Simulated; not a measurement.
# Ag: a strain scan, part 2 of 2

This session takes Ag and sets out to see how energy and stress answer to the strain pattern (0, 1, 0, 0, 0, 0).

DFT PBE, scalar-relativistic, plane waves, PAW. Earlier steps stand in the parts before.

### 11 ε = 0.0200

input.yaml reads:

```yaml
crystal:
  lattice:
    - [0.0, 2.083962, 2.0431]
    - [2.0431, 0.0, 2.0431]
    - [2.0431, 2.083962, 0.0]
  atoms:
    - { symbol: Ag, position: [0.0, 0.0, 0.0] }
basis:
  ecutwfc: 420
kpoints:
  mp_grid: { grid: [20, 20, 20] }
hamiltonian:
  xc: pbe
scf:
  occupations: { method: gaussian, width: 0.15 }
output:
  forces: true
  stress: true
  eigenvalues: true
```

The run is started by

```console
$ dft run input.yaml --threads 1 --pin off --max-ram 2560MiB --backend cpu --events-out ev --progress --plain --runs-dir out
```

Standard output (excerpt; [...] marks lines left out):

```text
Warning: RAYON_NUM_THREADS=1 ignored (pool sized by the plan → 1); use --threads N
[...]
Pseudopotentials: kind: paw
Pseudopotential: Ag, paw, valence charge 19, recommended cutoff 420 eV (normal), Ag.paw
Functional definition: PBE
[...]
Crystal: 1 atoms, lattice volume = 17.398 Å³
Basis set: ecut = 420 eV, 331 PW (Γ), exchange–correlation on 40×40×40 points (8 copies of the dense FFT grid, shifted against one another)
Bands: 14, of which v1, the nominal top of the filled ones, is band 10 counted from 1 (9 counted from 0)
Symmetry: 16 space group operations
Space group: I4/mmm (ITA 139), of the structure as read, at distance tolerance 2.6e-5 Å
k-points: 641 of 8000
[...]
SCF iter   1: F=—  HF=-7590.553085 eV  |F-HF|=—  |Δ(HF+E_count)|=         —  Δρ=7.99e-4  dr2=1.46e-5  ethr=1.77e-3  ⟨swp⟩=4.4  Hψ=43623  notcnv=0
[...]
SCF iter   6: F=-7590.553313 eV  HF=-7590.553313 eV  |F-HF|=1.81e-9  |Δ(HF+E_count)|=   3.07e-9  Δρ=3.83e-6  dr2=2.48e-9  ethr=5.73e-11  ⟨swp⟩=2.5  Hψ=27745  notcnv=0
[...]
SCF converged after 6 iterations
Free energy (F): -7590.553313 eV
[...]
E sigma→0 (E₀):  -7590.552175 eV
Entropy (-TS):   -0.002276 eV (-2.276 meV/atom)
Fermi energy:    16.923947 eV
[...]
--- Forces (eV/Å), atoms counted from 1 ---
  atom   1  Ag     0.00000000    -0.00000000     0.00000000
[...]
--- Stress (GPa, compression-positive) ---
        2.744896       0.000000       0.000000
        0.000000       1.931769       0.000000
        0.000000       0.000000       2.744896
  P = ⅓ Tr σ = 2.4739 GPa (24.739 kbar)
--- Band table (eV; the first three rows and the last of 641) ---
  k-point 0: bands = ["-75.0002", "-38.3985", "-38.3976", "-38.3976", "9.2771", "12.1178", "12.2401", "12.2401", "13.1360", "13.2629", "32.7634", "36.0558", "36.3076", "36.3076"]
[...]
```

Wall time 12 s (1 thread of Arm Neoverse N1, shared host); peak memory 0.4 GiB.

### 12 A run with other settings

input.yaml, as its differences from that of step 11:

```diff
@@ -6,3 +6,3 @@
   atoms:
-    - { symbol: Ag, position: [0.0, 0.0, 0.0] }
+    - { symbol: ag, position: [0.0, 0.0, 0.0] }
 basis:
@@ -15,5 +15,6 @@
   occupations: { method: gaussian, width: 0.15 }
+  max_iter: 100
 output:
   forces: true
+  eigenvalues: true
   stress: true
-  eigenvalues: true
```

The run is started by

```console
$ dft run input.yaml --threads 1 --pin off --max-ram 2560MiB --backend cpu --events-out ev --progress --plain --runs-dir out
```

Standard output:

```text
Error: YAML parse error: error: line 7 column 17: `ag` is not an element symbol (H … Og, case-exact)
 --> <input>:7:17
  |
5 |     - [2.0431, 2.083962, 0.0]
6 |   atoms:
7 |     - { symbol: ag, position: [0.0, 0.0, 0.0] }
  |                 ^ `ag` is not an element symbol (H … Og, case-exact)
8 | basis:
9 |   ecutwfc: 420
  |
```

It took 0.04 s on 1 thread of Arm Neoverse N1, shared host; peak memory 0.02 GiB.

### 13 Why it ended so

The run ended at the input check. Its message: «line 7 column 17: `ag` is not an element symbol (H … Og, case-exact)»

An atom's symbol is no element symbol as the program reads them.

Remedy: write the element's symbol correctly.

### 14 ε = -0.0150

input.yaml, as its differences from that of step 11:

```diff
@@ -2,5 +2,5 @@
   lattice:
-    - [0.0, 2.083962, 2.0431]
+    - [0.0, 2.0124535, 2.0431]
     - [2.0431, 0.0, 2.0431]
-    - [2.0431, 2.083962, 0.0]
+    - [2.0431, 2.0124535, 0.0]
   atoms:
```

The run is started by

```console
$ dft run input.yaml --threads 1 --pin off --max-ram 2560MiB --backend cpu --events-out ev --progress --plain --runs-dir out
```

Standard output (excerpt; [...] marks lines left out):

```text
Warning: RAYON_NUM_THREADS=1 ignored (pool sized by the plan → 1); use --threads N
[...]
[... 3 set-up lines as earlier in the session ...]
[...]
Crystal: 1 atoms, lattice volume = 16.801 Å³
Basis set: ecut = 420 eV, 331 PW (Γ), exchange–correlation on 40×40×40 points (8 copies of the dense FFT grid, shifted against one another)
Bands: 14, of which v1, the nominal top of the filled ones, is band 10 counted from 1 (9 counted from 0)
[... 2 set-up lines as earlier in the session ...]
k-points: 641 of 8000
[...]
SCF iter   1: F=—  HF=-7590.536869 eV  |F-HF|=—  |Δ(HF+E_count)|=         —  Δρ=8.77e-4  dr2=2.54e-5  ethr=1.77e-3  ⟨swp⟩=4.4  Hψ=43710  notcnv=0
[...]
SCF iter   6: F=-7590.537077 eV  HF=-7590.537077 eV  |F-HF|=1.06e-10  |Δ(HF+E_count)|=   4.14e-9  Δρ=9.30e-7  dr2=1.35e-10  ethr=1.76e-11  ⟨swp⟩=2.8  Hψ=28095  notcnv=0
[...]
SCF converged after 6 iterations
Free energy (F): -7590.537077 eV
[...]
E sigma→0 (E₀):  -7590.535934 eV
Entropy (-TS):   -0.002287 eV (-2.287 meV/atom)
Fermi energy:    17.719303 eV
[...]
--- Forces (eV/Å), atoms counted from 1 ---
  atom   1  Ag     0.00000000     0.00000000     0.00000000
[...]
--- Stress (GPa, compression-positive) ---
        6.344111       0.000000       0.000000
        0.000000       6.941449       0.000000
        0.000000       0.000000       6.344111
  P = ⅓ Tr σ = 6.5432 GPa (65.432 kbar)
--- Band table (eV; the first three rows and the last of 641) ---
  k-point 0: bands = ["-74.2991", "-37.6855", "-37.6855", "-37.6848", "9.8128", "12.8327", "12.8327", "12.9284", "13.8796", "13.9798", "33.6196", "37.2085", "37.2085", "37.4277"]
[...]
```

Run time: 12 s. Hardware: 1 thread of Arm Neoverse N1, shared host; peak memory 0.39 GiB.

### 15 The same system, input altered

input.yaml, as its differences from that of step 14:

```diff
@@ -15,5 +15,9 @@
   occupations: { method: gaussian, width: 0.15 }
+  max_iter: 50
 output:
   forces: true
+  eigenvalues: true
   stress: true
-  eigenvalues: true
+magnetization:
+  spin_polarized: true
+  initial_magnetization: 1
```

The run is started by

```console
$ dft run input.yaml --threads 1 --pin off --max-ram 2560MiB --backend cpu --events-out ev --progress --plain --runs-dir out
```

Standard output (excerpt; [...] marks lines left out):

```text
Warning: RAYON_NUM_THREADS=1 ignored (pool sized by the plan → 1); use --threads N
[...]
[... 3 set-up lines as earlier in the session ...]
[...]
Crystal: 1 atoms, lattice volume = 16.801 Å³
Basis set: ecut = 420 eV, 331 PW (Γ), exchange–correlation on 40×40×40 points (8 copies of the dense FFT grid, shifted against one another)
Bands: 14, of which v1, the nominal top of the filled ones, is band 10 counted from 1 (9 counted from 0)
[... 2 set-up lines as earlier in the session ...]
Magnetic group: BNS 139.531 (UNI 1191), of the structure as read, at distance tolerance 2.6e-5 Å
k-points: 641 of 8000
[...]
Starting moments: Σ|m| = 1 μB on 1 of 1 site
[...]
SCF iter   1: F=—  HF=-7589.106556 eV  |F-HF|=—  |Δ(HF+E_count)|=         —  Δρ=7.82e-2 (↑7.82e-2 ↓2.44e-2)  dr2=1.79e0  dr2_m=1.30e-1  M=1.000 μB ∫|m|=1.000 μB  β_m=1.00  ethr=3.10e-3  ⟨swp⟩=4.1  Hψ=85886  notcnv=0
[...]
WARN: the starting moments were not kept: the SCF closed with an absolute magnetisation of 8.5e-7 μB, where they sum to 1 μB in size (1 site). That is at most 0.1 of that sum. Measured as dr2_m measures the in/out step, that magnetisation stands 2.5e-13 eV from none, at or under the [...]
SCF converged after 13 iterations
Magnetization: 0.0000 μB (9.5000 up, 9.5000 down)
Absolute magnetization: 0.0000 μB (∫|ρ↑−ρ↓|, with the PAW one-centre terms)
Spin contamination: 0.0000 ħ² per cell (⟨S²⟩ above its minimum at these occupations)
Per-site moments (μB) at R_I (Å): [(3.2640840578651944e-8, 1.182963893939458)]
Free energy (F): -7590.537077 eV
[...]
E sigma→0 (E₀):  -7590.535934 eV
Entropy (-TS):   -0.002287 eV (-2.287 meV/atom)
Fermi energy:    17.719298 eV
[...]
--- Forces (eV/Å), atoms counted from 1 ---
  atom   1  Ag     0.00000000     0.00000000     0.00000000
[...]
--- Stress (GPa, compression-positive) ---
        6.344105       0.000000       0.000000
        0.000000       6.941443       0.000000
        0.000000       0.000000       6.344105
  P = ⅓ Tr σ = 6.5432 GPa (65.432 kbar)
--- Band table (eV; the first three rows and the last of 1282) ---
  k-point 0 ↑: bands = ["-74.2991", "-37.6855", "-37.6855", "-37.6848", "9.8128", "12.8327", "12.8327", "12.9284", "13.8795", "13.9798", "33.6196", "37.2085", "37.2085", "37.4277"]
[...]
```

It took 43 s on 1 thread of Arm Neoverse N1, shared host; peak memory 0.48 GiB.

### 16 Can this result be trusted?

The program finished normally, with warnings (seeded moment not kept). Its log warns: «the starting moments were not kept: the SCF closed with an absolute magnetisation of 8.5e-7 μB, where they sum to 1 μB in size (1 site). That is at most 0.1 of that sum ...»

The suspect setting: magnetization.spin_polarized is true; magnetization.initial_magnetization is 1. What could go wrong: unrealistic starting moment. The run ends with a total moment of 0.00 μB. Here it did no harm, as the sound run's energy shows (within 1 meV an atom).

The way back: delete magnetization.spin_polarized and magnetization.initial_magnetization (the default then holds).

```
    run     ending  energy change  pressure (GPa)  gap (eV)  force (eV/Å)  cycles  time
step 14  converged              0             6.5      0.00          0.00       6  12 s
altered  converged   0.0 meV/atom             6.5      0.00          0.00      13  43 s
```

With the changed spin polarisation the energy stays within 0.5 meV/atom: no moment survives, so both runs end on the same non-magnetic state.

### 17 At ε = 0.0100

input.yaml, as its differences from that of step 14:

```diff
@@ -2,5 +2,5 @@
   lattice:
-    - [0.0, 2.0124535, 2.0431]
+    - [0.0, 2.063531, 2.0431]
     - [2.0431, 0.0, 2.0431]
-    - [2.0431, 2.0124535, 0.0]
+    - [2.0431, 2.063531, 0.0]
   atoms:
```

The run is started by

```console
$ dft run input.yaml --threads 1 --pin off --max-ram 2560MiB --backend cpu --events-out ev --progress --plain --runs-dir out
```

Standard output (excerpt; [...] marks lines left out):

```text
Warning: RAYON_NUM_THREADS=1 ignored (pool sized by the plan → 1); use --threads N
[...]
[... 3 set-up lines as earlier in the session ...]
[...]
Crystal: 1 atoms, lattice volume = 17.227 Å³
Basis set: ecut = 420 eV, 331 PW (Γ), exchange–correlation on 40×40×40 points (8 copies of the dense FFT grid, shifted against one another)
Bands: 14, of which v1, the nominal top of the filled ones, is band 10 counted from 1 (9 counted from 0)
[... 2 set-up lines as earlier in the session ...]
k-points: 641 of 8000
[...]
SCF iter   1: F=—  HF=-7590.550317 eV  |F-HF|=—  |Δ(HF+E_count)|=         —  Δρ=8.13e-4  dr2=1.51e-5  ethr=1.77e-3  ⟨swp⟩=4.4  Hψ=43639  notcnv=0
[...]
SCF iter   6: F=-7590.550551 eV  HF=-7590.550551 eV  |F-HF|=1.49e-9  |Δ(HF+E_count)|=   2.76e-9  Δρ=3.62e-6  dr2=2.14e-9  ethr=4.79e-11  ⟨swp⟩=2.6  Hψ=27491  notcnv=0
[...]
SCF converged after 6 iterations
Free energy (F): -7590.550551 eV
[...]
E sigma→0 (E₀):  -7590.549416 eV
Entropy (-TS):   -0.002270 eV (-2.270 meV/atom)
Fermi energy:    17.142826 eV
[...]
--- Forces (eV/Å), atoms counted from 1 ---
  atom   1  Ag     0.00000000     0.00000000     0.00000000
[...]
--- Stress (GPa, compression-positive) ---
        3.671469       0.000000       0.000000
        0.000000       3.265291       0.000000
        0.000000       0.000000       3.671469
  P = ⅓ Tr σ = 3.5361 GPa (35.361 kbar)
--- Band table (eV; the first three rows and the last of 641) ---
  k-point 0: bands = ["-74.8049", "-38.1998", "-38.1993", "-38.1993", "9.4260", "12.3430", "12.4049", "12.4049", "13.3715", "13.4359", "32.9993", "36.4320", "36.5634", "36.5634"]
[...]
```

It took 12 s on 1 thread of Arm Neoverse N1, shared host; peak memory 0.4 GiB.

### 18 Changed: hubbard.sites [{species: Ag, l: d, u_eff: 1.0}], hubbard.double_counting amf, ecutwfc left out

input.yaml, as its differences from that of step 17:

```diff
@@ -7,4 +7,2 @@
     - { symbol: Ag, position: [0.0, 0.0, 0.0] }
-basis:
-  ecutwfc: 420
 kpoints:
@@ -13,2 +11,3 @@
   xc: pbe
+  hubbard: { sites: [{ species: Ag, l: d, u_eff: 1.0 }], double_counting: amf }
 scf:
@@ -17,3 +16,3 @@
   forces: true
+  eigenvalues: true
   stress: true
-  eigenvalues: true
```

The run is started by

```console
$ dft run input.yaml --threads 1 --pin off --max-ram 2560MiB --backend cpu --events-out ev --progress --plain --runs-dir out
```

Standard output (excerpt; [...] marks lines left out):

```text
Warning: RAYON_NUM_THREADS=1 ignored (pool sized by the plan → 1); use --threads N
Ag: projections on atomic orbitals take those of the free atom [Ar 3d10] 4s2 4p6 4d10 5s1, of charge +0.00 (hamiltonian.pseudopotentials.projection_atoms); the dataset's partial waves leave at most 1.2e-5 of an orbital's norm unspanned inside its sphere
[...]
[... 3 set-up lines as earlier in the session ...]
[...]
Crystal: 1 atoms, lattice volume = 17.227 Å³
Basis set: ecut = 420 eV, 331 PW (Γ), exchange–correlation on 40×40×40 points (8 copies of the dense FFT grid, shifted against one another)
Bands: 14, of which v1, the nominal top of the filled ones, is band 10 counted from 1 (9 counted from 0)
[... 2 set-up lines as earlier in the session ...]
k-points: 641 of 8000
[...]
SCF iter   7: F=-7590.550623 eV  HF=-7590.550623 eV  |F-HF|=2.46e-10  |Δ(HF+E_count)|=   6.10e-9  Δρ=1.59e-6  dr2=3.67e-10  ethr=1.63e-10  ⟨swp⟩=2.0  Hψ=27036  notcnv=0
[...]
SCF converged after 7 iterations
Free energy (F): -7590.550623 eV
[...]
E sigma→0 (E₀):  -7590.549488 eV
Entropy (-TS):   -0.002271 eV (-2.271 meV/atom)
Fermi energy:    17.142866 eV
[...]
DFT+U double counting: amf (around mean field; hamiltonian.hubbard.double_counting)
--- Forces (eV/Å), atoms counted from 1 ---
  atom   1  Ag     0.00000000     0.00000000     0.00000000
[...]
--- Stress (GPa, compression-positive) ---
        3.670270       0.000000       0.000000
        0.000000       3.264255       0.000000
        0.000000       0.000000       3.670270
  P = ⅓ Tr σ = 3.5349 GPa (35.349 kbar)
--- Band table (eV; the first three rows and the last of 641) ---
  k-point 0: bands = ["-74.8051", "-38.2000", "-38.1995", "-38.1995", "9.4260", "12.3462", "12.4077", "12.4077", "13.3669", "13.4309", "32.9993", "36.4320", "36.5634", "36.5634"]
[...]
Occupation matrices written to <dir>
```

It took 24 s on 1 thread of Arm Neoverse N1, shared host; peak memory 0.42 GiB.

```
    run     ending                                        energy change  pressure (GPa)  gap (eV)  force (eV/Å)  cycles  time
step 17  converged                                                    0             3.5      0.00          0.00       6  12 s
variant  converged  -0.1 meV/atom (U changed: no physical gain or loss)             3.5      0.00          0.00       7  24 s
```

Changing the Hubbard U hardly moves the energy: -0.1 meV/atom. Cost: 7 SCF cycles against 6, 24 s against 12 s.

### 19 Point ε = -0.0050

input.yaml, as its differences from that of step 17:

```diff
@@ -2,5 +2,5 @@
   lattice:
-    - [0.0, 2.063531, 2.0431]
+    - [0.0, 2.0328845, 2.0431]
     - [2.0431, 0.0, 2.0431]
-    - [2.0431, 2.063531, 0.0]
+    - [2.0431, 2.0328845, 0.0]
   atoms:
```

The run is started by

```console
$ dft run input.yaml --threads 1 --pin off --max-ram 2560MiB --backend cpu --events-out ev --progress --plain --runs-dir out
```

Standard output (excerpt; [...] marks lines left out):

```text
[...]
SCF converged after 6 iterations
Free energy (F): -7590.543647 eV
[...]
E sigma→0 (E₀):  -7590.542509 eV
Entropy (-TS):   -0.002275 eV (-2.275 meV/atom)
Fermi energy:    17.483509 eV
[...]
--- Forces (eV/Å), atoms counted from 1 ---
  atom   1  Ag     0.00000000    -0.00000000     0.00000000
[...]
--- Stress (GPa, compression-positive) ---
        5.209948       0.000000       0.000000
        0.000000       5.410876       0.000000
        0.000000       0.000000       5.209948
  P = ⅓ Tr σ = 5.2769 GPa (52.769 kbar)
--- Band table (eV; the first three rows and the last of 641) ---
  k-point 0: bands = ["-74.5044", "-37.8942", "-37.8942", "-37.8940", "9.6555", "12.6588", "12.6588", "12.6903", "13.7001", "13.7331", "33.3661", "36.9495", "36.9495", "37.0195"]
[...]
```

Wall time 12 s (1 thread of Arm Neoverse N1, shared host); peak memory 0.39 GiB.

### 20 ε = 0.0175

input.yaml, as its differences from that of step 19:

```diff
@@ -2,5 +2,5 @@
   lattice:
-    - [0.0, 2.0328845, 2.0431]
+    - [0.0, 2.07885425, 2.0431]
     - [2.0431, 0.0, 2.0431]
-    - [2.0431, 2.0328845, 0.0]
+    - [2.0431, 2.07885425, 0.0]
   atoms:
@@ -19 +19,5 @@
   eigenvalues: true
+  write_density: true
+  write_potential: true
+  elf: true
+  volumetric_format: npy
```

The run is started by

```console
$ dft run input.yaml --threads 1 --pin off --max-ram 2560MiB --backend cpu --events-out ev --progress --plain --runs-dir out
```

Standard output (excerpt; [...] marks lines left out):

```text
[...]
SCF converged after 6 iterations
Free energy (F): -7590.552755 eV
[...]
E sigma→0 (E₀):  -7590.551617 eV
Entropy (-TS):   -0.002275 eV (-2.275 meV/atom)
Fermi energy:    16.978094 eV
[...]
--- Forces (eV/Å), atoms counted from 1 ---
  atom   1  Ag    -0.00000000     0.00000000     0.00000000
[...]
--- Stress (GPa, compression-positive) ---
        2.969447      -0.000000       0.000000
       -0.000000       2.258107      -0.000000
        0.000000      -0.000000       2.969447
  P = ⅓ Tr σ = 2.7323 GPa (27.323 kbar)
--- Band table (eV; the first three rows and the last of 641) ---
  k-point 0: bands = ["-74.9517", "-38.3492", "-38.3484", "-38.3484", "9.3140", "12.1736", "12.2809", "12.2809", "13.1944", "13.3059", "32.8218", "36.1488", "36.3714", "36.3714"]
[...]
```

Wall time 18 s (1 thread of Arm Neoverse N1, shared host); peak memory 0.4 GiB.

Axes a, b and c in the maps are those of this run's conventional cell (a, b, c = 2.889, 2.889, 4.158 Å).

Density in a lattice plane of the grid's cell (edges 2.89 and 4.16 Å, at 0.000 of the third edge), which holds Ag.

Ten even steps from ' ' (0.09 e/Å³) to '@' (21.11 e/Å³):
```
%%##++--..              ..--++##
++==--..                  ..--==
::::..                      ..::
                                
                                
                                
                                
                                
                                
                                
                                
                                
                                
                                
                                
                                
::::..                      ..::
++==--..                  ..--==
%%##++--..              ..--++##
@@%%**--..              ..--**%%
```
Columns run along the first of these edges and rows up along the second, over one cell in 16 and 20 even steps from the bottom left corner. Atoms in the plane (fractional): Ag at (0.00, 0.00).

ELF in the same plane.

Ten even steps from '0' (0.16) to '9' (0.87):
```
9875420000024578
7654310000013456
5543100000001345
3321000000000123
1100000000000001
0000000000000000
0000000000000000
0000000000000000
0000000000000000
0000000000000000
0000000000000000
0000000000000000
0000000000000000
0000000000000000
1100000000000001
3321000000000123
5543100000001345
7654310000013456
9875420000024578
9976420000024679
```
Columns run along the first of these edges and rows up along the second, over one cell in 16 and 20 even steps from the bottom left corner. Atoms in the plane (fractional): Ag at (0.00, 0.00).

Both are smooth fields of the valence electrons: close to the nuclei they are not physical.

### 21 Results of the scan

The scan, with free energies counted from the undisturbed cell:

```
      ε  ΔE (meV/atom)  stress on the pattern (GPa)  pressure (GPa)
-0.0200           13.2                        -7.74             7.2
-0.0150            9.3                        -6.94             6.5
-0.0100            5.8                        -6.17             5.9
-0.0050            2.7                        -5.41             5.3
 0.0000            0.0                        -4.68             4.7
 0.0050           -2.3                        -3.96             4.1
 0.0100           -4.2                        -3.27             3.5
 0.0150           -5.8                        -2.59             3.0
 0.0175           -6.4                        -2.26             2.7
 0.0200           -7.0                        -1.93             2.5
```

### 22 Results

What follows sums up all 2 parts.

| quantity | value |
| --- | --- |
| slope of the stress at ε = 0, over ±0.0050 | 145 GPa |
| step 4, run with dispersion d4, occupations.method tetrahedron, width left out (against step 3) | -565.8 meV/atom; the pressure goes from 4.7 to -0.3 GPa |
| step 10, run with chi_scale 0.1 (against step 9) | 0.0 meV/atom |
| step 12, run with an altered structure (against step 11) | refused |
| step 15, run with spin_polarized true, initial_magnetization 1 (against step 14) | converged, 13 SCF cycles |
| step 18, run with hubbard.sites [{species: Ag, l: d, u_eff: 1.0}], hubbard.double_counting amf, ecutwfc left out (against step 17) | -0.1 meV/atom |

In words: The slope of the stress at zero strain, 145 GPa, estimates C22 with clamped ions in this Cartesian frame. The reference stands under 4.7 GPa, so this is no zero-stress constant. The energy drops below the reference, by 7.0 meV/atom at ε = 0.0200; the cell was taken as given and not relaxed at this level. Compression costs more than tension: 13.2 against -7.0 meV/atom at the ends.
